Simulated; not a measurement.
# CH₅BSSi: single points with varied inputs

How do the results and run time of CH₅BSSi respond when the settings are drawn wide?

Method: the settings change from run to run; program: unnamed code, Gaussian basis.

## 1. The relaxed structure

The structure was relaxed beforehand with PBE0-D4 in a triple-zeta def2 set.

9 atoms, charge 0, spin multiplicity 1.

Atoms are counted from 1 here; the program's logs count them from 0.

Bond lengths: S1–C2 1.802 Å, S1–B3 1.980 Å, S1–H5 1.353 Å, C2–B3 1.582 Å, C2–Si4 1.874 Å, C2–H6 1.083 Å, B3–Si4 1.942 Å, B3–H7 1.188 Å, Si4–H8 1.487 Å, Si4–H9 1.482 Å. Angles: C2–S1–B3 49.2°, C2–S1–H5 99.4°, B3–S1–H5 94.3°, S1–C2–B3 71.3°, S1–C2–Si4 100.4°, S1–C2–H6 117.5°, B3–C2–Si4 67.8°, B3–C2–H6 138.7°, Si4–C2–H6 138.3°, S1–B3–C2 59.6°, S1–B3–Si4 92.1°, S1–B3–H7 118.5°, C2–B3–Si4 63.3°, C2–B3–H7 135.9°, Si4–B3–H7 148.9°, C2–Si4–B3 48.9°, C2–Si4–H8 118.3°, C2–Si4–H9 110.6° and more.

As a file:

```mol
CH5BSSi
  3D, bonds by distance, orders not assigned

  9 10  0  0  0  0  0  0  0  0999 V2000
   -0.7441    0.4196   -1.4346 S   0  0
   -0.2565    0.6707    0.2822 C   0  0
    0.8803   -0.1462   -0.4538 B   0  0
   -0.1662   -1.1064    0.8711 Si  0  0
   -0.1545    1.5025   -1.9914 H   0  0
   -0.4062    1.6564    0.7049 H   0  0
    1.9425    0.1048   -0.9240 H   0  0
   -1.3547   -1.9768    0.6694 H   0  0
    0.3479   -1.1708    2.2591 H   0  0
  1  2  8  0
  1  3  8  0
  1  5  8  0
  2  3  8  0
  2  4  8  0
  2  6  8  0
  3  4  8  0
  3  7  8  0
  4  8  8  0
  4  9  8  0
M  END
```

## 2. B3LYP5/def2-TZVPD

Set apart from the defaults: atoms shaken by 0.08 Å, a grid of angular degree 23.

in.yaml reads:

```yaml
crystal:
  periodic: [false, false, false]
  atoms:
    - {symbol: S, position_ang: [-0.625341, 0.444287, -1.470370]}
    - {symbol: C, position_ang: [-0.192535, 0.792011, 0.231946]}
    - {symbol: B, position_ang: [0.969216, -0.091237, -0.539403]}
    - {symbol: Si, position_ang: [-0.252240, -1.240808, 0.876574]}
    - {symbol: H, position_ang: [-0.214532, 1.588332, -2.029293]}
    - {symbol: H, position_ang: [-0.379037, 1.581331, 0.708629]}
    - {symbol: H, position_ang: [1.963706, 0.156596, -0.912884]}
    - {symbol: H, position_ang: [-1.340006, -2.009017, 0.550616]}
    - {symbol: H, position_ang: [0.530775, -1.158734, 2.250670]}
basis:
  gaussian: {orbitals: def2-TZVPD, final_grid: {core_spheres: 8, valence_spheres: 7, degree: 23}}
hamiltonian: {xc: {name: B3LYP5}}
```

Started as:

```
$ dft run in.yaml --threads 2 --pin off --events-out ev --progress --plain --max-ram 4352MiB
```

Standard output:

```text
Functional definition: B3LYP5
  name "B3LYP5"
  cite "Stephens, Devlin, Chabalowski & Frisch, J. Phys. Chem. 98, 11623 (1994) doi:10.1021/j100096a001"
  cite "Becke, Phys. Rev. A 38, 3098 (1988) doi:10.1103/PhysRevA.38.3098"
  cite "Lee, Yang & Parr, Phys. Rev. B 37, 785 (1988) doi:10.1103/PhysRevB.37.785"
  cite "Vosko, Wilk & Nusair, Can. J. Phys. 58, 1200 (1980) doi:10.1139/p80-159"
  parameter a0 = 0.2
  parameter ax = 0.72
  parameter ac = 0.81
  exchange = (1 - a0 - ax)*slater_x + ax*b88_x + a0*exact_x
  correlation = (1 - ac)*vwn5_c + ac*lyp_c
1179 factors; their error is unknown
mean field evaluation 1: about -20490.5142 eV, gradient 6.6e1 eV
mean field evaluation 2: about -20435.7900 eV, gradient 1.3e2 eV
mean field evaluation 4: about -20501.8354 eV, gradient 4.1e0 eV
mean field evaluation 8: about -20501.9002 eV, gradient 2.7e-1 eV
mean field evaluation 16: about -20501.9003 eV, gradient 5.8e-5 eV
mean field -20501.90030776 eV, -753.4309396231 hartree, gradient 5.8e-5 eV, S^2 0.000000; 0 other end points of the search recorded, 0 dependent functions left out
reference -20501.90060861 eV, -753.4309506792 hartree; 23, 23 occupied and 185, 185 virtual orbitals, 1179 factors
Total energy: -20501.90060861 eV, -753.4309506792 hartree
```

It took 2.5 s on 2 threads of Arm Neoverse V2, shared host.

## 3. PBE-QIDH/6-31G

This run has density fitting with def2-universal-jkfit, finite nuclei.

in.yaml reads:

```yaml
crystal:
  periodic: [false, false, false]
  atoms:
    - {symbol: S, position_ang: [-0.744102, 0.419598, -1.434633]}
    - {symbol: C, position_ang: [-0.256478, 0.670709, 0.282169]}
    - {symbol: B, position_ang: [0.880330, -0.146161, -0.453793]}
    - {symbol: Si, position_ang: [-0.166188, -1.106390, 0.871088]}
    - {symbol: H, position_ang: [-0.154467, 1.502515, -1.991354]}
    - {symbol: H, position_ang: [-0.406235, 1.656434, 0.704912]}
    - {symbol: H, position_ang: [1.942543, 0.104762, -0.924005]}
    - {symbol: H, position_ang: [-1.354732, -1.976807, 0.669443]}
    - {symbol: H, position_ang: [0.347930, -1.170758, 2.259073]}
basis:
  gaussian: {orbitals: 6-31G, fitting: {mean_field: def2-universal-jkfit}, nuclear_model: gaussian}
hamiltonian: {xc: {name: PBE-QIDH}}
output: {forces: true}
```

Same command.

Standard output, cut to the lines that bear on the results:

```text
Functional definition: PBE-QIDH
  name "PBE-QIDH"
  cite "Brémond, Sancho-García, Pérez-Jiménez & Adamo, J. Chem. Phys. 141, 031101 (2014) doi:10.1063/1.4890314"
  cite "Perdew, Burke & Ernzerhof, Phys. Rev. Lett. 77, 3865 (1996) doi:10.1103/PhysRevLett.77.3865"
[...]
496 factors; integrals over basis functions are off by at most 7.6e-2 eV
[...]
mean field -20481.27467186 eV, -752.6729614843 hartree, gradient 4.1e-6 eV, S^2 0.000000; 0 other end points of the search recorded, 0 dependent functions left out
12 core orbitals not correlated: weight in the atoms' cores, before any rotation towards them, 1.000 or more for the frozen orbitals, at most 0.000 for the correlated occupied ones
reference -20481.27468229 eV, -752.6729618677 hartree; 11, 11 occupied and 31, 31 virtual orbitals, 496 factors
second order -8.18880226 eV of doubles, -0.00000000 eV of singles
[...]
Total energy: -20484.00428305 eV, -752.7732728452 hartree
Atom 0 at    -0.744102     0.419598    -1.434633 Å, force    -1.713060    -0.134014    -2.619132 eV/Å
Atom 1 at    -0.256478     0.670709     0.282169 Å, force     0.571911     1.113280     1.415538 eV/Å
Atom 2 at     0.880330    -0.146161    -0.453793 Å, force     1.195646     0.072234     0.335073 eV/Å
Atom 3 at    -0.166188    -1.106390     0.871088 Å, force    -0.072062    -1.092279     0.891924 eV/Å
Atom 4 at    -0.154467     1.502515    -1.991354 Å, force     0.121265     0.480821    -0.304290 eV/Å
Atom 5 at    -0.406235     1.656434     0.704912 Å, force     0.131441    -0.272659     0.030275 eV/Å
Atom 6 at     1.942543     0.104762    -0.924005 Å, force    -0.164695    -0.036937     0.093432 eV/Å
Atom 7 at    -1.354732    -1.976807     0.669443 Å, force    -0.151773    -0.104889    -0.056167 eV/Å
Atom 8 at     0.347930    -1.170758     2.259073 Å, force     0.081327    -0.025558     0.213346 eV/Å
Dipole moment:    -0.079584     0.396271    -0.166483 e Å
```

It took 2.2 s on 2 threads of Arm Neoverse V2, shared host.

Largest force 3.132 eV/Å, dipole 2.10 D.

## 4. B2PLYP/6-31G*

Options: charge -1, multiplicity 2.

Edit in.yaml of step 3 so:

```diff
@@ -13,4 +13,6 @@
 basis:
-  gaussian: {orbitals: 6-31G, fitting: {mean_field: def2-universal-jkfit}, nuclear_model: gaussian}
-hamiltonian: {xc: {name: PBE-QIDH}}
+  gaussian: {orbitals: "6-31G*"}
+total_charge: -1
+magnetization: {spin_polarized: true, initial_magnetization: 1}
+hamiltonian: {xc: {name: B2PLYP}}
 output: {forces: true}
```

Launched as before.

Standard output, cut to the lines that bear on the results:

```text
Functional definition: B2PLYP
  name "B2PLYP"
  cite "Grimme, J. Chem. Phys. 124, 034108 (2006) doi:10.1063/1.2148954"
  cite "Becke, Phys. Rev. A 38, 3098 (1988) doi:10.1103/PhysRevA.38.3098"
  cite "Lee, Yang & Parr, Phys. Rev. B 37, 785 (1988) doi:10.1103/PhysRevB.37.785"
[...]
777 factors; integrals over basis functions are off by at most 8.7e-4 eV
[...]
mean field -20488.49137634 eV, -752.9381704821 hartree, gradient 7.8e-6 eV, S^2 0.762239; 6 other end points of the search recorded, 0 dependent functions left out
12 core orbitals not correlated: weight in the atoms' cores, before any rotation towards them, 1.000 or more for the frozen orbitals, at most 0.000 for the correlated occupied ones
reference -20488.49153668 eV, -752.9381763746 hartree; 12, 11 occupied and 54, 55 virtual orbitals, 777 factors
second order -15.15023550 eV of doubles, -0.00000000 eV of singles
[...]
Total energy: -20492.58210026 eV, -753.0885018136 hartree
Atom 0 at    -0.744102     0.419598    -1.434633 Å, force    -1.087807    -2.191559    -2.594258 eV/Å
Atom 1 at    -0.256478     0.670709     0.282169 Å, force     0.672147     1.203976     1.576729 eV/Å
Atom 2 at     0.880330    -0.146161    -0.453793 Å, force    -0.452282    -0.210329    -0.243687 eV/Å
Atom 3 at    -0.166188    -1.106390     0.871088 Å, force     0.294087    -1.131285    -0.104512 eV/Å
Atom 4 at    -0.154467     1.502515    -1.991354 Å, force     0.291582     1.417938     0.465749 eV/Å
Atom 5 at    -0.406235     1.656434     0.704912 Å, force     0.299489     0.655153     0.419525 eV/Å
Atom 6 at     1.942543     0.104762    -0.924005 Å, force     0.299219     0.041344    -0.021915 eV/Å
Atom 7 at    -1.354732    -1.976807     0.669443 Å, force    -0.175228    -0.127852     0.052456 eV/Å
Atom 8 at     0.347930    -1.170758     2.259073 Å, force    -0.141205     0.342615     0.449911 eV/Å
Dipole moment:    -0.134061     0.503430    -0.246631 e Å
```

It took 12 s on 2 threads of Arm Neoverse V2, shared host.

Largest force 3.566 eV/Å, ⟨S²⟩ 0.762.

## 5. PBEsol/x2c-TZVPPall

Edit in.yaml of step 4 so:

```diff
@@ -13,6 +13,3 @@
 basis:
-  gaussian: {orbitals: "6-31G*"}
-total_charge: -1
-magnetization: {spin_polarized: true, initial_magnetization: 1}
-hamiltonian: {xc: {name: B2PLYP}}
-output: {forces: true}
+  gaussian: {orbitals: x2c-TZVPPall}
+hamiltonian: {xc: {name: PBEsol}}
```

Same command.

Standard output:

```text
Functional definition: PBEsol
  name "PBEsol"
  cite "Perdew et al., Phys. Rev. Lett. 100, 136406 (2008) doi:10.1103/PhysRevLett.100.136406"
  cite "Perdew, Burke & Ernzerhof, Phys. Rev. Lett. 77, 3865 (1996) doi:10.1103/PhysRevLett.77.3865"
  parent pbesol
  exchange = pbesol_x
  correlation = pbesol_c
1239 factors; their error is unknown
mean field evaluation 1: about -20487.4233 eV, gradient 7.6e1 eV
mean field evaluation 2: about -20393.1270 eV, gradient 1.7e2 eV
mean field evaluation 4: about -20501.6997 eV, gradient 1.4e1 eV
mean field evaluation 8: about -20502.2769 eV, gradient 2.3e-1 eV
mean field evaluation 16: about -20502.2495 eV, gradient 4.6e-4 eV
mean field -20502.24945084 eV, -753.4437703947 hartree, gradient 2.3e-5 eV, S^2 0.000000; 0 other end points of the search recorded, 0 dependent functions left out
reference -20502.24949344 eV, -753.4437719601 hartree; 23, 23 occupied and 193, 193 virtual orbitals, 1239 factors
Total energy: -20502.24949344 eV, -753.4437719601 hartree
Relativity: scalar
```

Run time: 2.5 s. Hardware: 2 threads of Arm Neoverse V2, shared host.

## 6. CAM-B3LYP/def2-TZVPD

Set apart from the defaults: D4 dispersion.

Edit in.yaml of step 5 so:

```diff
@@ -13,3 +13,4 @@
 basis:
-  gaussian: {orbitals: x2c-TZVPPall}
-hamiltonian: {xc: {name: PBEsol}}
+  gaussian: {orbitals: def2-TZVPD}
+hamiltonian: {xc: {name: CAM-B3LYP}, dispersion: d4}
+output: {forces: true}
```

Launched as before.

Standard output, cut to the lines that bear on the results:

```text
Functional definition: CAM-B3LYP
  name "CAM-B3LYP"
  cite "Yanai, Tew & Handy, Chem. Phys. Lett. 393, 51 (2004) doi:10.1016/j.cplett.2004.06.011"
  cite "Iikura, Tsuneda, Yanai & Hirao, J. Chem. Phys. 115, 3540 (2001) doi:10.1063/1.1383587"
  cite "Becke, Phys. Rev. A 38, 3098 (1988) doi:10.1103/PhysRevA.38.3098"
  cite "Lee, Yang & Parr, Phys. Rev. B 37, 785 (1988) doi:10.1103/PhysRevB.37.785"
  cite "Vosko, Wilk & Nusair, Can. J. Phys. 58, 1200 (1980) doi:10.1139/p80-159"
[...]
  # Exact exchange under (alpha + beta erf(omega r))/r, Becke's under what is left of 1/r.
[...]
1174 factors; their error is unknown
479 factors; integrals over basis functions are off by at most 2.4e-5 eV
[...]
mean field -20506.25615339 eV, -753.5910139975 hartree, gradient 5.1e-5 eV, S^2 0.000000; 0 other end points of the search recorded, 0 dependent functions left out
[...]
Total energy: -20506.44518182 eV, -753.5979606640 hartree
Atom 0 at    -0.744102     0.419598    -1.434633 Å, force    -0.080553     0.207639    -0.257528 eV/Å
Atom 1 at    -0.256478     0.670709     0.282169 Å, force     0.091791    -0.114031     0.039814 eV/Å
Atom 2 at     0.880330    -0.146161    -0.453793 Å, force     0.041835    -0.015857     0.186148 eV/Å
Atom 3 at    -0.166188    -1.106390     0.871088 Å, force     0.041705     0.065154     0.091110 eV/Å
Atom 4 at    -0.154467     1.502515    -1.991354 Å, force    -0.070958    -0.095790     0.037106 eV/Å
Atom 5 at    -0.406235     1.656434     0.704912 Å, force     0.037169    -0.096733    -0.046345 eV/Å
Atom 6 at     1.942543     0.104762    -0.924005 Å, force    -0.126186    -0.019761     0.061634 eV/Å
Atom 7 at    -1.354732    -1.976807     0.669443 Å, force     0.121527     0.086247     0.015858 eV/Å
Atom 8 at     0.347930    -1.170758     2.259073 Å, force    -0.056327    -0.016867    -0.127797 eV/Å
Dipole moment:    -0.140688     0.312120    -0.149312 e Å
```

It took 6.5 s on 2 threads of Arm Neoverse V2, shared host; peak memory 0.64 GiB.

Largest force 0.340 eV/Å, dipole 1.79 D.

(Part 1 of 2 ends here.)
